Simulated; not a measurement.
# C6H3In: a spread of methods and bases, part 2 of 2

Gaussian basis; the settings change from run to run. Earlier steps stand in the parts before.

### Step 9. wB97M-V/def2-SVPD

Options: multiplicity 3, a grid of angular degree 23.

The input, in.yaml:

```yaml
crystal:
  periodic: [false, false, false]
  atoms:
    - {symbol: C, position_ang: [-0.460965, -3.115775, 0.915370]}
    - {symbol: C, position_ang: [-0.291362, -1.968218, 0.577818]}
    - {symbol: In, position_ang: [-0.000118, 0.000313, -0.000514]}
    - {symbol: C, position_ang: [1.557573, 0.485081, -1.278386]}
    - {symbol: C, position_ang: [2.465834, 0.767348, -2.023357]}
    - {symbol: C, position_ang: [-1.266478, 1.483746, 0.699578]}
    - {symbol: C, position_ang: [-2.004814, 2.348309, 1.108214]}
    - {symbol: H, position_ang: [-0.610676, -4.128818, 1.213326]}
    - {symbol: H, position_ang: [3.267639, 1.016502, -2.680991]}
    - {symbol: H, position_ang: [-2.656621, 3.111503, 1.468952]}
basis:
  gaussian: {orbitals: def2-SVPD, final_grid: {core_spheres: 8, valence_spheres: 7, degree: 23}}
magnetization: {spin_polarized: true, initial_magnetization: 2}
hamiltonian: {xc: {name: wB97M-V}}
output: {forces: true}
```

Command:

```console
dft run in.yaml --threads 2 --pin off --events-out ev --progress --plain --max-ram 32768MiB --backend cpu
```

Standard output:

```text
Functional definition: wB97M-V
  name "wB97M-V"
  cite "Mardirossian & Head-Gordon, J. Chem. Phys. 144, 214110 (2016) doi:10.1063/1.4952647"
  cite "Becke, J. Chem. Phys. 107, 8554 (1997) doi:10.1063/1.475007"
  cite "Vydrov & Van Voorhis, J. Chem. Phys. 133, 244103 (2010) doi:10.1063/1.3521275"
  # Of w^i u^j: cxij and so on, Table III.
  parameter omega = 0.3/bohr
  parameter cx = 0.15
  parameter cx01 = 1.007
  parameter cx10 = 0.259
  parameter css00 = 0.443
  parameter css04 = -1.437
  parameter css10 = -4.535
  parameter css20 = -3.390
  parameter css43 = 4.278
  parameter cos00 = 1.000
  parameter cos10 = 1.358
  parameter cos20 = 2.924
  parameter cos21 = -8.812
  parameter cos60 = -1.390
  parameter cos61 = 9.142
  parameter b = 6.0
  parameter c = 0.01
  gx(w, u) = 1 - cx + cx01*u + cx10*w
  gss(w, u) = css00 + css04*u^4 + css10*w + css20*w^2 + css43*w^4*u^3
  gos(w, u) = cos00 + cos10*w + (cos20 + cos21*u)*w^2 + (cos60 + cos61*u)*w^6
  exchange = spin_sum(e_x_unif_sr(omega)*gx(b97_w, b97_u_x)) + cx*exact_x_sr(omega) + exact_x_lr(omega)
  correlation = spin_sum(e_c_pw_mod_same_spin*gss(b97_w, b97_u_same))
      + integral(e_c_pw_mod_opposite_spin*gos(b97_w_opposite, b97_u_opposite)) + vv10(b, c)
1572 factors; their error is unknown
563 factors; integrals over basis functions are off by at most 1.7e-5 eV
mean field evaluation 1: about -11418.1776 eV, gradient 3.3e1 eV
mean field evaluation 2: about -11421.4797 eV, gradient 2.4e1 eV
mean field evaluation 4: about -11424.6539 eV, gradient 2.6e0 eV
mean field evaluation 8: about -11424.7934 eV, gradient 1.1e0 eV
mean field evaluation 16: about -11425.3960 eV, gradient 4.5e-1 eV
mean field evaluation 32: about -11425.4151 eV, gradient 4.5e-7 eV
mean field -11425.41514456 eV, -419.8762621381 hartree, gradient 1.0e-7 eV, S^2 2.004893; 2 other end points of the search recorded, 0 dependent functions left out
the calculation of the forces begins
reference -11425.41521896 eV, -419.8762648723 hartree; 31, 29 occupied and 145, 147 virtual orbitals, 1572 factors
Total energy: -11425.41521896 eV, -419.8762648723 hartree
Atom 0 at    -0.460965    -3.115775     0.915370 Å, force    -0.097325    -0.678500     0.197114 eV/Å
Atom 1 at    -0.291362    -1.968218     0.577818 Å, force     0.262821     0.717088    -0.330448 eV/Å
Atom 2 at    -0.000118     0.000313    -0.000514 Å, force    -0.369462    -0.113532     0.302500 eV/Å
Atom 3 at     1.557573     0.485081    -1.278386 Å, force    -6.828668    -2.123115     5.601361 eV/Å
Atom 4 at     2.465834     0.767348    -2.023357 Å, force     6.896942     2.142610    -5.657011 eV/Å
Atom 5 at    -1.266478     1.483746     0.699578 Å, force     0.591977    -0.450104    -0.371224 eV/Å
Atom 6 at    -2.004814     2.348309     1.108214 Å, force    -0.434252     0.511814     0.239584 eV/Å
Atom 7 at    -0.610676    -4.128818     1.213326 Å, force    -0.052990    -0.265870     0.088578 eV/Å
Atom 8 at     3.267639     1.016502    -2.680991 Å, force     0.213805     0.066610    -0.175399 eV/Å
Atom 9 at    -2.656621     3.111503     1.468952 Å, force    -0.182847     0.192999     0.104944 eV/Å
Dipole moment:     0.618723     0.192455    -0.507405 e Å
```

Wall time 58 s (2 threads of AMD EPYC 7R13, shared host); peak memory 1.2 GiB.

Largest force 9.174 eV/Å, dipole 3.95 D, ⟨S²⟩ 2.005.

### Step 10. r2SCANh/ANO-RCC-VTZP

Options: charge +1, multiplicity 2, D3(BJ) with three-body dispersion.

in.yaml: that of step 9 with these lines changed.

```diff
@@ -14,5 +14,6 @@
 basis:
-  gaussian: {orbitals: def2-SVPD, final_grid: {core_spheres: 8, valence_spheres: 7, degree: 23}}
-magnetization: {spin_polarized: true, initial_magnetization: 2}
-hamiltonian: {xc: {name: wB97M-V}}
+  gaussian: {orbitals: ANO-RCC-VTZP}
+total_charge: 1
+magnetization: {spin_polarized: true, initial_magnetization: 1}
+hamiltonian: {xc: {name: r2SCANh}, dispersion: d3bjatm}
 output: {forces: true}
```

Command:

```console
dft run in.yaml --threads 2 --pin off --events-out ev --progress --plain --max-ram 32768MiB --backend cuda --devices 0, --max-vram 18GiB
```

Standard output:

```text
Functional definition: r2SCANh
  name "r2SCANh"
  cite "Bursch, Neugebauer, Ehlert & Grimme, J. Chem. Phys. 156, 134105 (2022) doi:10.1063/5.0086040"
  cite "Furness, Kaplan, Ning, Perdew & Sun, J. Phys. Chem. Lett. 11, 8208 (2020) doi:10.1021/acs.jpclett.0c02405"
  cite "Furness, Kaplan, Ning, Perdew & Sun, J. Phys. Chem. Lett. 11, 9248 (2020) doi:10.1021/acs.jpclett.0c03077"
  parent r2scan
  parameter a = 0.1
  parameter k0 = 0.174
  parameter k1 = 0.065
  parameter a1 = 4.9479
  exchange = (1 - a)*r2scan_x(k0 = k0, k1 = k1, a1 = a1) + a*exact_x
  correlation = r2scan_c
2071 factors; their error is unknown
mean field evaluation 1: about -166266.9205 eV, gradient 5.9e1 eV
mean field evaluation 2: about -166228.8589 eV, gradient 9.1e1 eV
mean field evaluation 4: about -166279.2529 eV, gradient 2.4e1 eV
mean field evaluation 8: about -166283.5041 eV, gradient 5.3e0 eV
mean field evaluation 16: about -166283.7586 eV, gradient 9.3e-2 eV
mean field evaluation 32: about -166283.7544 eV, gradient 8.2e-5 eV
mean field evaluation 64: about -166283.5489 eV, gradient 4.5e0 eV
mean field evaluation 96: about -166283.7149 eV, gradient 1.6e-7 eV
mean field evaluation 128: about -166283.7243 eV, gradient 3.2e-1 eV
mean field -166283.75439122 eV, -6110.8152627003 hartree, gradient 1.2e-6 eV, S^2 0.754087; 10 other end points of the search recorded, 0 dependent functions left out
the calculation of the forces begins
reference -166283.75441503 eV, -6110.8152635755 hartree; 44, 43 occupied and 246, 247 virtual orbitals, 2071 factors
Total energy: -166283.82831607 eV, -6110.8179793885 hartree
Relativity: scalar
Atom 0 at    -0.460965    -3.115775     0.915370 Å, force    -0.173190    -1.171943     0.344602 eV/Å
Atom 1 at    -0.291362    -1.968218     0.577818 Å, force     0.158300     1.070688    -0.314779 eV/Å
Atom 2 at    -0.000118     0.000313    -0.000514 Å, force     0.000191     0.000419    -0.000232 eV/Å
Atom 3 at     1.557573     0.485081    -1.278386 Å, force    -0.847140    -0.263549     0.694782 eV/Å
Atom 4 at     2.465834     0.767348    -2.023357 Å, force     0.927149     0.288182    -0.760439 eV/Å
Atom 5 at    -1.266478     1.483746     0.699578 Å, force     0.688681    -0.806702    -0.380980 eV/Å
Atom 6 at    -2.004814     2.348309     1.108214 Å, force    -0.753887     0.882776     0.417150 eV/Å
Atom 7 at    -0.610676    -4.128818     1.213326 Å, force    -0.004453    -0.029696     0.008685 eV/Å
Atom 8 at     3.267639     1.016502    -2.680991 Å, force     0.023380     0.007397    -0.019231 eV/Å
Atom 9 at    -2.656621     3.111503     1.468952 Å, force    -0.019031     0.022428     0.010442 eV/Å
Dipole moment:     0.000029    -0.000350     0.000406 e Å
```

Run time: 32 s. Hardware: 1 × H100 (card shared with other runs) with 2 threads of AMD EPYC 7R13, shared host; peak host memory 1.4 GiB.

Largest force 1.234 eV/Å, ⟨S²⟩ 0.754.

### Step 11. The runs in one table

```tsv
level	charge	multiplicity	geometry	functions	energy (eV)	time
HSE06/def2-SVPD	0	3	relaxed	176	-11421.145	2.5 min
LC-wPBE/ANO-RCC-VTZP	0	1	shaken	290	-166280.072	11 s
CCSD(T)/def2-TZVP	0	1	relaxed	254	-11414.654	14 s
r2SCANh/def2-TZVP	0	1	relaxed, point charge	254	-11440.663	21 s
B3LYP5/def2-TZVPP	0	1	relaxed	278	-11436.981	4.2 s
r2SCAN50/x2c-TZVPPall	0	1	relaxed	288	-166294.975	9 s
wPBEh/ANO-RCC-VTZP	0	1	relaxed	290	-166275.578	14 s
wB97M-V/def2-SVPD	0	3	relaxed	176	-11425.415	58 s
r2SCANh/ANO-RCC-VTZP	1	2	relaxed	290	-166283.828	32 s
```

### Step 12. Outcome

What follows sums up all 2 parts.

```
                                         quantity                     value
                                             runs                         9
                                         quickest  B3LYP5/def2-TZVPP, 4.2 s
                                          slowest  HSE06/def2-SVPD, 2.5 min
spread of total energies, same state and geometry               154880.3 eV
                  dipole, same state and geometry            0.00 to 0.00 D
```

In words: HSE06/def2-SVPD took 36 times as long as B3LYP5/def2-TZVPP. The jobs differ in tasks and options as well as level. The totals spread over 154880 eV; they can't be compared across methods or bases. Some of these runs are scalar-relativistic and others not, which shifts the totals of all-electron atoms past neon by eV; core potentials, where a basis has them, take the core out of the total altogether. At the PBE0-D4/def2-TZVP geometry and in the same state, runs without warnings or point charges leave forces up to 1.16 eV/Å (r2SCAN50/x2c-TZVPPall).
